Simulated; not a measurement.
# AlF2HO (SMILES [OH][Al]([F])[F]): one structure at several levels

How do the functionals fare away from a minimum? The structure is a structure displaced at random from a GFN2-xTB minimum.

Program: an electronic-structure code, Gaussian basis. Level of theory: single points in def2-TZVPP. These are calculated values, not measurements.

Correlated methods freeze the cores.

### Step 1. The system as given

SMILES `[OH][Al]([F])[F]`, 5 atoms, charge 0, spin multiplicity 1.

Atoms are counted from 1 here; the program's logs count them from 0.

Bond lengths: O1–Al2 1.606 Å, O1–H5 0.997 Å, Al2–F3 1.698 Å, Al2–F4 1.636 Å. Angles: Al2–O1–H5 169.2°, O1–Al2–F3 120.2°, O1–Al2–F4 123.0°, F3–Al2–F4 116.8°.

Coordinates:

```
O    -0.17460    1.07600   -0.08590
Al    0.14770   -0.49160    0.04790
F     1.58510   -1.00860    0.78980
F    -0.84650   -1.65800   -0.52460
H    -0.48890    1.99580   -0.30750
```

### Step 2. CCSD(T)/def2-TZVPP

File run/in.yaml:

```yaml
crystal:
  periodic: [false, false, false]
  atoms:
    - {symbol: O, position_ang: [-0.174600, 1.076000, -0.085900]}
    - {symbol: Al, position_ang: [0.147700, -0.491600, 0.047900]}
    - {symbol: F, position_ang: [1.585100, -1.008600, 0.789800]}
    - {symbol: F, position_ang: [-0.846500, -1.658000, -0.524600]}
    - {symbol: H, position_ang: [-0.488900, 1.995800, -0.307500]}
basis:
  gaussian: {orbitals: def2-TZVPP}
correlation: {method: ccsd_t}
output: {forces: true}
```

No record of the launch command was kept for these runs.

Log, shortened:

```text
Functional definition: HF
  name "HF"
  cite "Fock, Z. Phys. 61, 126 (1930) doi:10.1007/BF01340294"
  parent pbe
[...]
952 factors; integrals over basis functions are off by at most 9.5e-4 eV
[...]
mean field -14057.06038777 eV, -516.5874410329 hartree, gradient 3.1e-6 eV, S^2 0.000000; 0 other end points of the search recorded, 0 dependent functions left out
8 core orbitals not correlated: weight in the atoms' cores, before any rotation towards them, 1.000 or more for the frozen orbitals, at most 0.000 for the correlated occupied ones
reference -14057.06038777 eV, -516.5874410329 hartree; 12, 12 occupied and 129, 129 virtual orbitals, 952 factors
second order -22.24625950 eV of doubles, -0.00000000 eV of singles
cycle   1  -21.77222899 eV  change    4.7e-1 eV  update   9.5e-2
[...]
cycle   9  -22.26812708 eV  change    5.8e-6 eV  update   1.0e-5
perturbative correction -0.64750202 eV, -0.0237952603 hartree
[...]
working
Total energy: -14079.97601687 eV, -517.4295748694 hartree
Atom 0 at    -0.174600     1.076000    -0.085900 Å, force    -0.973340     3.726126    -0.593348 eV/Å
Atom 1 at     0.147700    -0.491600     0.047900 Å, force     1.581194    -1.568150     0.706413 eV/Å
Atom 2 at     1.585100    -1.008600     0.789800 Å, force    -1.324562     0.437288    -0.656228 eV/Å
Atom 3 at    -0.846500    -1.658000    -0.524600 Å, force    -0.047046    -0.094683    -0.002348 eV/Å
Atom 4 at    -0.488900     1.995800    -0.307500 Å, force     0.763754    -2.500580     0.545510 eV/Å
Dipole moment:    -0.221950     0.550415    -0.115621 e Å
```

Wall time 73 s (4 threads, shared host); peak memory 1.8 GiB.

### Step 3. PBE0-D4/def2-TZVPP

Changes to run/in.yaml since step 2:

```diff
@@ -10,3 +10,3 @@
   gaussian: {orbitals: def2-TZVPP}
-correlation: {method: ccsd_t}
-output: {forces: true}
+hamiltonian: {xc: pbe0, dispersion: d4}
+output: {forces: true, orbitals: {seedname: orbitals}}
```

The log in run was not kept; the run's report gives a total energy of -14092.665885 eV.

Wall time 1.1 s (4 threads, shared host); peak memory 0.24 GiB.

### Step 4. wB97M-V/def2-TZVPP

Changes to run/in.yaml since step 3:

```diff
@@ -10,3 +10,3 @@
   gaussian: {orbitals: def2-TZVPP}
-hamiltonian: {xc: pbe0, dispersion: d4}
-output: {forces: true, orbitals: {seedname: orbitals}}
+hamiltonian: {xc: {name: wB97M-V}}
+output: {forces: true}
```

The log in run was not kept; the run's report gives a total energy of -14101.013642 eV.

Wall time 3.1 s (4 threads, shared host); peak memory 0.32 GiB.

### Step 5. r2SCAN-D4/def2-TZVPP

Changes to run/in.yaml since step 4:

```diff
@@ -10,3 +10,3 @@
   gaussian: {orbitals: def2-TZVPP}
-hamiltonian: {xc: {name: wB97M-V}}
+hamiltonian: {xc: r2scan, dispersion: d4}
 output: {forces: true}
```

The log in run was not kept; the run's report gives a total energy of -14099.325404 eV.

Run time: 1.6 s. Hardware: 4 threads, shared host; peak memory 0.17 GiB.

### Step 6. PBE-D4/def2-TZVPP

Changes to run/in.yaml since step 5:

```diff
@@ -10,3 +10,3 @@
   gaussian: {orbitals: def2-TZVPP}
-hamiltonian: {xc: r2scan, dispersion: d4}
+hamiltonian: {xc: pbe, dispersion: d4}
 output: {forces: true}
```

Log, shortened:

```text
Functional definition: PBE
  name "PBE"
  cite "Perdew, Burke & Ernzerhof, Phys. Rev. Lett. 77, 3865 (1996) doi:10.1103/PhysRevLett.77.3865"
[... 1 set-up line as earlier in the session ...]
[...]
791 factors; their error is unknown
[...]
mean field -14092.07562958 eV, -517.8742274352 hartree, gradient 2.0e-5 eV, S^2 0.000000; 0 other end points of the search recorded, 0 dependent functions left out
[...]
reference -14092.07567065 eV, -517.8742289445 hartree; 20, 20 occupied and 129, 129 virtual orbitals, 791 factors
Total energy: -14092.14434895 eV, -517.8767528255 hartree
Atom 0 at    -0.174600     1.076000    -0.085900 Å, force    -0.859948     3.510783    -0.495572 eV/Å
Atom 1 at     0.147700    -0.491600     0.047900 Å, force     1.506611    -1.381257     0.678066 eV/Å
Atom 2 at     1.585100    -1.008600     0.789800 Å, force    -0.930079     0.307274    -0.452831 eV/Å
Atom 3 at    -0.846500    -1.658000    -0.524600 Å, force    -0.320008    -0.407144    -0.159550 eV/Å
Atom 4 at    -0.488900     1.995800    -0.307500 Å, force     0.603424    -2.029655     0.429886 eV/Å
Dipole moment:    -0.213396     0.540276    -0.111349 e Å
```

Wall time 0.75 s (4 threads, shared host); peak memory 0.15 GiB.

### Step 7. HSE06-D4/def2-TZVPP

Changes to run/in.yaml since step 6:

```diff
@@ -10,3 +10,3 @@
   gaussian: {orbitals: def2-TZVPP}
-hamiltonian: {xc: pbe, dispersion: d4}
+hamiltonian: {xc: hse06, dispersion: d4}
 output: {forces: true}
```

Log, shortened:

```text
Functional definition: HSE06
  name "HSE06"
  cite "Heyd, Scuseria & Ernzerhof, J. Chem. Phys. 118, 8207 (2003) doi:10.1063/1.1564060"
  cite "Krukau, Vydrov, Izmaylov & Scuseria, J. Chem. Phys. 125, 224106 (2006) doi:10.1063/1.2404663"
  cite "Heyd & Scuseria, J. Chem. Phys. 120, 7274 (2004) doi:10.1063/1.1668634"
  cite "Ernzerhof & Perdew, J. Chem. Phys. 109, 3313 (1998) doi:10.1063/1.476928"
[... 2 set-up lines as earlier in the session ...]
[...]
  # The whole range is PBE's own exchange, as in plane waves. The composition of these papers is wPBEh.
[...]
822 factors; their error is unknown
69 factors; integrals over basis functions are off by at most 5.6e-7 eV
[...]
mean field -14092.13835153 eV, -517.8765324243 hartree, gradient 1.3e-5 eV, S^2 0.000000; 0 other end points of the search recorded, 0 dependent functions left out
[...]
reference -14092.13839061 eV, -517.8765338606 hartree; 20, 20 occupied and 129, 129 virtual orbitals, 822 factors
Total energy: -14092.19169730 eV, -517.8784928452 hartree
Atom 0 at    -0.174600     1.076000    -0.085900 Å, force    -0.937422     3.522282    -0.577982 eV/Å
Atom 1 at     0.147700    -0.491600     0.047900 Å, force     1.519342    -1.439649     0.676557 eV/Å
Atom 2 at     1.585100    -1.008600     0.789800 Å, force    -1.376487     0.458543    -0.684118 eV/Å
Atom 3 at    -0.846500    -1.658000    -0.524600 Å, force     0.019774    -0.013163     0.035366 eV/Å
Atom 4 at    -0.488900     1.995800    -0.307500 Å, force     0.774793    -2.528013     0.550177 eV/Å
Dipole moment:    -0.222067     0.554067    -0.115840 e Å
```

It took 1.2 s on 4 threads, shared host; peak memory 0.25 GiB.

### Step 8. CAM-B3LYP-D4/def2-TZVPP

Changes to run/in.yaml since step 7:

```diff
@@ -10,3 +10,3 @@
   gaussian: {orbitals: def2-TZVPP}
-hamiltonian: {xc: hse06, dispersion: d4}
+hamiltonian: {xc: {name: CAM-B3LYP}, dispersion: d4}
 output: {forces: true}
```

The log in run was not kept; the run's report gives a total energy of -14101.763725 eV.

Run time: 1.2 s. Hardware: 4 threads, shared host; peak memory 0.26 GiB.

### Step 9. The levels compared

| method | RMS force component (eV/Å) | RMS error against CCSD(T) (eV/Å) | angle to CCSD(T) forces (°) | dipole (D) |
| --- | --- | --- | --- | --- |
| CCSD(T) | 1.418 | reference | reference | 2.90 |
| PBE0-D4 | 1.374 | 0.075 | 2.5 | 2.92 |
| wB97M-V | 1.377 | 0.046 | 0.8 | 2.91 |
| r2SCAN-D4 | 1.353 | 0.072 | 1.2 | 2.89 |
| PBE-D4 | 1.267 | 0.228 | 7.3 | 2.84 |
| HSE06-D4 | 1.374 | 0.074 | 2.4 | 2.92 |
| CAM-B3LYP-D4 | 1.334 | 0.121 | 3.6 | 2.95 |

Energy less the free neutral atoms in their ground states at the same level (atoms from separate runs):

| method | rung | energy less atoms (kJ/mol) | from CCSD(T) (kJ/mol) |
| --- | --- | --- | --- |
| PBE-D4 | GGA | -2104.6 | -65.6 |
| r2SCAN-D4 | meta-GGA | -2090.5 | -51.5 |
| PBE0-D4 | hybrid | -2034.6 | +4.4 |
| HSE06-D4 | screened hybrid | -2035.6 | +3.4 |
| CAM-B3LYP-D4 | range-separated hybrid | -2091.2 | -52.2 |
| wB97M-V | range-separated hybrid | -2083.2 | -44.2 |
| Hartree-Fock | wavefunction | -1507.1 | +531.9 |
| MP2 | wavefunction | -2149.5 | -110.5 |
| CCSD | wavefunction | -2005.0 | +34.0 |
| CCSD(T) | wavefunction | -2039.0 | 0 |

What each level took, beside its miss in the forces (shared host):

| method | time | RMS force error (eV/Å) |
| --- | --- | --- |
| CCSD(T) | 73 s | 0 |
| PBE0-D4 | 1.1 s | 0.075 |
| wB97M-V | 3.1 s | 0.046 |
| r2SCAN-D4 | 1.6 s | 0.072 |
| PBE-D4 | 0.75 s | 0.228 |
| HSE06-D4 | 1.2 s | 0.074 |
| CAM-B3LYP-D4 | 1.2 s | 0.121 |

### Step 10. Outcome

| quantity | value |
| --- | --- |
| energy less free atoms, CCSD(T)/def2-TZVPP | -2039.0 kJ/mol |
| RMS force component | 1.267 to 1.418 eV/Å over the methods |
| RMS force error | PBE0-D4 0.075, wB97M-V 0.046, r2SCAN-D4 0.072, PBE-D4 0.228, HSE06-D4 0.074, CAM-B3LYP-D4 0.121 eV/Å |
| HOMO and LUMO, PBE0-D4 | -9.91 and -1.06 eV |
| T1 diagnostic | 0.012 |

What this shows: Against CCSD(T) the functionals' energies less atoms differ by -65.6 to +4.4 kJ/mol, PBE-D4 by -65.6 kJ/mol. The reference is not at the basis limit: in triple zeta CCSD(T) underbinds, which counts against methods that bind more; the gaps are no ranking. For forces wB97M-V does best and PBE-D4 worst. Frozen-core CCSD(T) forces in triple zeta carry basis errors of their own, and this is one geometry, so small gaps rank nothing.
